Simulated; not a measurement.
# CO on Pd (Palladium) (100), part 3 of 4

This session takes Pd (Palladium) and sets out to cut and relax a (100) slab, then find where and how strongly CO adsorbs.

DFT PBE, scalar-relativistic, plane waves, PAW. The steps go on from the part before.

## Step 5: CO put at a bridge (Pd-Pd) site

Contents of input.yaml:

```yaml
crystal:
  lattice:
    - [2.7876806225, 0.0, 0.0]
    - [0.0, 2.7876806225, 0.0]
    - [0.0, 0.0, 26.0635636158]
  atoms:
    - { symbol: Pd, position: [0.5, 0.5, 0.3261257795] }
    - { symbol: Pd, position: [0.0, 0.0, 0.4017558008] }
    - { symbol: Pd, position: [0.5, 0.5, 0.4767032194] }
    - { symbol: Pd, position: [0.0, 0.0, 0.551238409] }
    - { symbol: C, position: [0.0, 0.5, 0.6172309197] }
    - { symbol: O, position: [0.0, 0.5, 0.6613538193] }
basis:
  ecutwfc: 420
kpoints:
  mp_grid: { grid: [10, 10, 1] }
hamiltonian:
  xc: pbe
scf:
  occupations: { method: gaussian, width: 0.1 }
output:
  forces: true
  eigenvalues: true
  write_density: true
  write_potential: true
  elf: true
  volumetric_format: npy
relax:
  adjacent_minimum: "off"
  f_tol: 0.03
  max_steps: 70
  constraints: [{ sites: [0, 1] }]
efield:
  axis: 3
  dipole_correction: true
```

On the command line:

```console
> dft run input.yaml --threads 1 --pin off --max-ram 2560MiB --backend cpu --events-out ev --progress --plain --runs-dir out
```

What it wrote:

```text
Warning: RAYON_NUM_THREADS=1 ignored (pool sized by the plan → 1); use --threads N
Engine: dft, x86_64-unknown-linux-gnu
Pseudopotentials: kind: paw
Pseudopotential: Pd, paw, valence charge 18, recommended cutoff 420 eV (normal), Pd.paw
Pseudopotential: C, paw, valence charge 4, recommended cutoff 420 eV (normal), C.paw
Pseudopotential: O, paw, valence charge 6, recommended cutoff 420 eV (normal), O.paw
Functional definition: PBE
  parameter kappa = 0.804
  parameter beta = 0.06672455060314922
  exchange = pbe_x(kappa = kappa, mu = beta*pi^2/3)
  correlation = pbe_c(beta = beta)
Crystal: 6 atoms, lattice volume = 202.544 Å³
Basis set: ecut = 420 eV, 4027 PW (Γ), exchange–correlation on 40×40×360 points (8 copies of the dense FFT grid, shifted against one another)
Bands: 50, of which v1, the nominal top of the filled ones, is band 41 counted from 1 (40 counted from 0)
Symmetry: 4 space group operations
Space group: Pmm2 (ITA 25), of the structure as read, at distance tolerance 5.9e-5 Å
k-points: 36 of 100
Non-local potential: Pd, projectors of the file, l = 0: 2, l = 1: 2, l = 2: 2, l = 3: 1
Non-local potential: C, projectors of the file, l = 0: 2, l = 1: 2, l = 2: 1
Non-local potential: O, projectors of the file, l = 0: 2, l = 1: 2, l = 2: 1
PAW form: soft (Blöchl's): semilocal exchange-correlation on the pseudo side does not see the compensation charge
PAW one-centre angular grid: Pd, 590 points (default); XC on 64 Gauss nodes
PAW one-centre angular grid: C, 110 points (default); XC on 64 Gauss nodes
PAW one-centre angular grid: O, 110 points (default); XC on 64 Gauss nodes
Initial density: superposition of atomic densities (neutral atoms: chi_scale 0, normalization atom), corrected by the library's trained network
Initial wavefunctions: pseudopotential atomic-orbital guess
Functional: x = pbe(κ = 0.804, μ = 0.2195149727645171), c = pbe(β = 0.06672455060314922)
SCF iter   1: F=—  HF=-28707.549157 eV  |F-HF|=—  |Δ(HF+E_count)|=         —  Δρ=1.08e-2  dr2=1.44e0  ethr=1.77e-3  p=-0.028 e·Å  D=-2.46e-2 V/Å  ΔV_dip=0.64 eV  dr2_dipole=3.58e-1  V_vac-E_F(+/−)=5.59/4.95 eV  ⟨swp⟩=9.9  Hψ=8586  notcnv=0  defer=23
efield: sawtooth ramp at fractional position 0.9437 (placed from the atoms, in the widest stretch of the axis that holds none; the zero of the levels goes with the place), width 0.1000; the density the first Hamiltonian is built on has a dipole p = -0.028 e·Å; the dipole correction subtracts the counter field D = -2.46e-2 V/Å, which shifts the + side's vacuum level by +0.64 eV against the − side's; the planar-averaged density in the ramp window peaks in size at 2.3e-5 e/Å³
preconditioner: auto → LDOS  [metal: Δε(μ)=0.001 eV  Ē_g=8.327 eV  σ=0.100 eV  W_gap=0.00  n_scr=38 (ndim 8)  ℏωp=18.4 eV  f_vac=0.568  D(μ)=8.74/eV (n_scr^D=74)  β→1.0]
SCF iter   2: F=—  HF=-28707.525487 eV  |F-HF|=—  |Δ(HF+E_count)|=   2.37e-2  Δρ=7.24e-3  dr2=1.18e-1  ethr=1.75e-3  p=-0.037 e·Å  D=-3.27e-2 V/Å  ΔV_dip=0.85 eV  dr2_dipole=6.19e-4  V_vac-E_F(+/−)=6.09/5.24 eV  ⟨swp⟩=2.1  Hψ=2296  notcnv=0  defer=101
SCF iter   3: F=—  HF=-28707.512536 eV  |F-HF|=—  |Δ(HF+E_count)|=   1.30e-2  Δρ=3.07e-3  dr2=5.46e-2  ethr=1.44e-4  p=-0.028 e·Å  D=-2.46e-2 V/Å  ΔV_dip=0.64 eV  dr2_dipole=5.00e-3  V_vac-E_F(+/−)=5.75/5.11 eV  ⟨swp⟩=2.0  Hψ=2822  notcnv=0  defer=101
SCF iter   4: F=—  HF=-28707.509048 eV  |F-HF|=—  |Δ(HF+E_count)|=   3.49e-3  Δρ=1.17e-3  dr2=1.27e-2  ethr=6.66e-5  p=-0.033 e·Å  D=-2.93e-2 V/Å  ΔV_dip=0.76 eV  dr2_dipole=1.06e-4  V_vac-E_F(+/−)=5.88/5.12 eV  ⟨swp⟩=2.0  Hψ=2220  notcnv=0  defer=92
SCF iter   5: F=—  HF=-28707.508647 eV  |F-HF|=—  |Δ(HF+E_count)|=   4.01e-4  Δρ=9.24e-4  dr2=4.41e-3  ethr=1.55e-5  p=-0.032 e·Å  D=-2.90e-2 V/Å  ΔV_dip=0.76 eV  dr2_dipole=1.61e-5  V_vac-E_F(+/−)=5.89/5.14 eV  ⟨swp⟩=1.2  Hψ=1707  notcnv=0  defer=92
SCF iter   6: F=—  HF=-28707.508735 eV  |F-HF|=—  |Δ(HF+E_count)|=   8.88e-5  Δρ=4.95e-4  dr2=1.67e-3  ethr=5.38e-6  p=-0.033 e·Å  D=-2.98e-2 V/Å  ΔV_dip=0.78 eV  dr2_dipole=1.14e-4  V_vac-E_F(+/−)=5.91/5.14 eV  ⟨swp⟩=1.9  Hψ=2086  notcnv=0  defer=92
SCF iter   7: F=—  HF=-28707.508632 eV  |F-HF|=—  |Δ(HF+E_count)|=   1.03e-4  Δρ=1.87e-4  dr2=1.12e-4  ethr=2.04e-6  p=-0.033 e·Å  D=-2.95e-2 V/Å  ΔV_dip=0.77 eV  dr2_dipole=6.82e-6  V_vac-E_F(+/−)=5.91/5.14 eV  ⟨swp⟩=2.0  Hψ=1871  notcnv=0  defer=92
SCF iter   8: F=-28707.508682 eV  HF=-28707.508683 eV  |F-HF|=1.07e-6  |Δ(HF+E_count)|=   5.10e-5  Δρ=6.04e-5  dr2=1.59e-5  ethr=2.74e-8  p=-0.033 e·Å  D=-2.94e-2 V/Å  ΔV_dip=0.77 eV  dr2_dipole=1.07e-7  V_vac-E_F(+/−)=5.91/5.14 eV  ⟨swp⟩=22.5  Hψ=17992  notcnv=0
SCF 1 converged in 8 iterations: F = -28707.508682 eV  dr2 = 1.59e-5
relax step   1: F+E_penalty+E_count = -28707.50868194 eV  Δ(F+E_penalty+E_count) = +0.000e0 eV  max|allowed force component| = 2.325e0 eV/Å  Δτ_max = 0.0000 Å  (8 SCF iters, dr2 threshold 2.25e-5 eV, accepted)
[... 13 lines left out ...]
relax step   2: F+E_penalty+E_count = -28707.76822021 eV  Δ(F+E_penalty+E_count) = -2.595e-1 eV  max|allowed force component| = 1.349e0 eV/Å  Δτ_max = 0.1914 Å  (7 SCF iters, dr2 threshold 1.00e-4 eV, accepted)
[... 10 lines left out ...]
relax step   3: F+E_penalty+E_count = -28707.79310571 eV  Δ(F+E_penalty+E_count) = -2.489e-2 eV  max|allowed force component| = 4.915e-1 eV/Å  Δτ_max = 0.1534 Å  (6 SCF iters, dr2 threshold 1.00e-4 eV, accepted)
[... 10 lines left out ...]
relax step   4: F+E_penalty+E_count = -28707.76155333 eV  Δ(F+E_penalty+E_count) = +3.155e-2 eV  max|allowed force component| = 2.801e0 eV/Å  Δτ_max = 0.0803 Å  (6 SCF iters, dr2 threshold 3.21e-5 eV, rejected (line search))
[... 14 lines left out ...]
relax step   5: F+E_penalty+E_count = -28707.80579115 eV  Δ(F+E_penalty+E_count) = -1.269e-2 eV  max|allowed force component| = 3.665e-2 eV/Å  Δτ_max = 0.0387 Å  (9 SCF iters, accepted)
[... 14 lines left out ...]
relax step   6: F+E_penalty+E_count = -28707.80600919 eV  Δ(F+E_penalty+E_count) = -2.180e-4 eV  max|allowed force component| = 5.689e-3 eV/Å  Δτ_max = 0.0170 Å  (9 SCF iters, accepted)
WARN: The input density's exchange-correlation potential varies sharply where the density is thin. Do not read a vacuum level from v_tot or v_xc, or from such a field of the output density. On a cell that repeats whose density bears no net charge and no dipole along the vacuum's axis use v_es (v_loc + v_h of the components); under efield.dipole_correction with no amplitude use v_es + v_field, which holds any external_charges[].barrier, or the levels of the report's work_function block, which leave it out; under a non-zero efield.amplitude the vacuum is tilted and has no level; on a cell that repeats and bears such a dipole with no correction it is tilted too, and efield.dipole_correction with no amplitude gives each side of its ramp a level where efield: is served; in a cell that repeats whose density bears a net charge (total_charge, or a fill off its count) it is curved and has none; of a slab under crystal.periodic whose density bears no net charge use v_es, which has a level on each side, short of where the two are joined; of another it falls or rises all the way out and has none; of a slab beside external_charges read slab_vacuum_level instead, which it has where they leave it neutral. The grid or the basis barely resolves most such structure, and the values can differ between equally converged runs; as a rule a tighter scf.convergence.dr2_threshold does not remove it. Where the density itself ripples (under the LDA too) a higher basis.ecutwfc lessens it. The files hold the spikes' plane waves up to the density's cutoff. Files: v_tot and the like, and their columns of v_z.tsv (output.write_potential); v_xc and the like, and their columns of v_comp_z.tsv (output.write_potential_components); where files of the output density stand in their place, no point of their own thin density is over the threshold below, and this is of outcome.potential() and, of a run that writes arrays (npy), the arrays of these names. Measured: with its Gaussian average of σ = 0.25 Å subtracted twice, the exchange-correlation potential is over 0.1 eV at 11 of the grid points where the equally averaged density (valence and model cores) is under 1e-3 e/Å³, and 0.178 eV at the most among them, at an averaged density of 2.3e-8 e/Å³. See output.write_potential in the manual, Limitations
SCF converged after 9 iterations
Free energy (F): -28707.806009 eV
Harris-Foulkes:  -28707.806009 eV  (|F-HF|=1.78e-8)
Internal energy: -28707.766573 eV  (E = F + TS)
E sigma→0 (E₀):  -28707.786291 eV
Entropy (-TS):   -0.039436 eV (-6.573 meV/atom)
Fermi energy:    2.731558 eV
Dipole field:    D = -0.051206 V/Å  (p = -0.057316 e·Å, saw-weighted, corrected)
Work function:   Φ+ = 6.4670 eV   Φ− = 5.1324 eV
Levels:          The Fermi level and band energies are counted from a zero that moves with the ramp; work functions are not
--- Per-component energies (eV) ---
  E_band       = -1842.165662
  E_kinetic    = 2311.584711
  E_local      = -146279.946595  (includes V_loc(G=0)·N_el)
  E_nonlocal   = 946.006788
  E_hartree    = 71768.669143
  E_xc         = -791.768692
  E_vxc        = -993.555251  (∫ρ·V_xc dr)
  E_paw        = -15258.458357  (= ΣΔE_a)
  E_vpaw       = -1360.488451  (= ΣTr[D̂ρ^β])
  E_aug_tail   = 0.003228  (compensation charges beyond the density's cutoff)
  E_efield     = 0.001467  (sawtooth field / dipole correction)
  E_vefield    = -3.106966  (∫n·V_field dr)
  E_ewald      = 58596.141733
  E_smearing   = -0.039436  (= −TS)
  E_closure    = 0.000000  (closes the sum)
  Σ components = -28707.806009   (vs F -28707.806009, Δ=0.00e0)
--- Forces (eV/Å), atoms counted from 1 ---
  atom   1  Pd     0.00000000     0.00000000     0.09598968
  atom   2  Pd    -0.00000000     0.00000000    -0.08860259
  atom   3  Pd    -0.00000000     0.00000000    -0.00307423
  atom   4  Pd    -0.00000000     0.00000000    -0.00323744
  atom   5  C     -0.00000000     0.00000000    -0.00568865
  atom   6  O      0.00000000     0.00000000     0.00462223
  max |Σ_I F_I| component: 9.00e-6 eV/Å
--- Band table (eV; the first three rows and the last of 36) ---
  k-point 0: bands = ["-82.1652", "-81.1812", "-81.1221", "-80.7560", "-48.0528", "-47.8576", "-47.5845", "-46.9705", "-46.8253", "-46.8224", "-46.7676", "-46.7613", "-46.7474", "-46.4619", "-46.4592", "-46.3514", "-20.8031", "-7.7545", "-4.6468", "-3.3304", "-2.8615", "-2.3885", "-2.1880", "-2.1065", "-1.6496", "-1.5632", "-1.2821", "-0.7651", "-0.1114", "-0.0811", "0.2141", "0.6695", "0.7797", "0.8520", "1.2708", "1.4174", "1.7430", "1.8001", "1.8934", "2.3428", "2.4209", "2.7147", "2.7292", "2.7458", "4.9092", "7.0876", "7.7471", "7.9224", "8.8116", "9.1457"]
[... 3 lines left out ...]
--- Relaxed structure (6 steps of the walk, 5 accepted, 0 SCFs on fresh bases) ---
  F+E_penalty+E_count = -28707.80600919 eV   max|allowed force component| = 5.689e-3 eV/Å
  atoms:
    - { symbol: Pd, position: [0.5, 0.5, 0.32612577950000005] }
    - { symbol: Pd, position: [0.0, 0.0, 0.40175580080000006] }
    - { symbol: Pd, position: [0.5, 0.5, 0.4779004284426434] }
    - { symbol: Pd, position: [1.0158000852094334e-17, 0.0, 0.5577624394099624] }
    - { symbol: C, position: [-4.141942318025405e-18, 0.5, 0.614570735079762] }
    - { symbol: O, position: [-3.5652893909057464e-18, 0.5, 0.6590639931082855] }
```

It took 2.9 min on 1 thread of Intel Xeon Platinum 8488C (Sapphire Rapids), shared host; peak memory 0.62 GiB.

Step by step:

| step | energy from step 1 (eV/cell) | largest force component (eV/Å) |
| --- | --- | --- |
| 1 | 0.0000 | 2.3252 |
| 2 | -0.2595 | 1.3486 |
| 3 | -0.2844 | 0.4915 |
| 4 | -0.2529 | 2.8012 |
| 5 | -0.2971 | 0.0367 |
| 6 | -0.2973 | 0.0057 |

Step 1 is the start. Step 4 was tried and not accepted.

This gives work function 6.47 eV (top face), 5.13 eV (bottom face); dipole along +c -0.057 e·Å per cell.

Plane-averaged electrostatic potential energy of an electron across the slab, counted from the Fermi level:

z (Å), V (eV) and a bar:
```
     2.61       5.13 ############################
     2.90       5.13 ############################
     3.48       5.13 ############################
     3.76       5.13 ############################
     4.34       5.13 ############################
     4.63       5.13 ############################
     5.21       5.13 ############################
     5.50       5.12 ############################
     6.08       5.06 ############################
     6.37       4.99 ############################
     6.66       4.81 ############################
     7.24       3.61 ##########################
     7.53       1.66 #######################
     8.11      -9.85 ########
     8.40     -14.36 #
     8.98      -8.14 ##########
     9.27      -2.47 ##################
     9.85      -5.29 ##############
    10.14     -11.21 ######
    10.72     -12.80 ####
    11.00      -7.24 ###########
    11.29      -1.86 ###################
    11.87      -6.19 #############
    12.16     -12.00 #####
    12.74     -12.11 #####
    13.03      -6.28 #############
    13.61      -0.76 ####################
    13.90      -5.56 ##############
    14.48     -15.43 
    14.77     -13.79 ##
    15.06      -8.46 ##########
    15.64      -4.94 ##############
    15.93      -8.47 ##########
    16.51      -2.27 ##################
    16.80      -2.57 ##################
    17.38      -2.50 ##################
    17.67       1.87 ########################
    18.24       6.15 ##############################
    18.53       6.37 ##############################
    19.11       6.46 ##############################
    19.40       6.47 ##############################
    19.69       6.47 ##############################
    20.27       6.47 ##############################
    20.56       6.47 ##############################
    21.14       6.47 ##############################
    21.43       6.47 ##############################
    22.01       6.47 ##############################
    22.30       6.47 ##############################
    22.88       6.47 ##############################
    23.17       6.47 ##############################
```

Density in a lattice plane of the grid's cell (edges 2.79 and 26.06 Å, at 0.500 of the third edge), which holds Pd and C and O.

Ten even steps from '0' (0.00 e/Å³) to '9' (6.76 e/Å³):
```
000000
000000
000000
000000
000000
000000
940004
210001
000000
004940
002420
000000
003730
002620
000000
000000
000000
000000
000000
000000
```
Columns run along the first of these edges and rows up along the second, over one cell in 6 and 20 even steps from the bottom left corner. Atoms in the plane (fractional): Pd at (0.50, 0.33), Pd at (0.50, 0.48), C at (1.00, 0.61), O at (1.00, 0.66).

ELF in the same plane.

Ten even steps from ' ' (0.00) to '@' (0.78):
```
            
            
            
            
            
@@##::  ::##
++@@**  **@@
%%@@**  **@@
::::......::
::::++**++::
::::==**==::
::::......::
::::++**++::
::::++**++::
            
            
            
            
            
            
```
Columns run along the first of these edges and rows up along the second, over one cell in 6 and 20 even steps from the bottom left corner. Atoms in the plane (fractional): Pd at (0.50, 0.33), Pd at (0.50, 0.48), C at (1.00, 0.61), O at (1.00, 0.66).

Both are smooth fields of the valence electrons: close to the nuclei they are not physical.

Maxima of ELF outside the ion cores: 0.91 beside O, off the lines to its neighbours, 0.5 Å from O; 0.87 beside C, off the lines to its neighbours, 0.5 Å from C; 0.84 on the C–O line, 0.5 Å from C.

(Continued in part 4 of 4.)
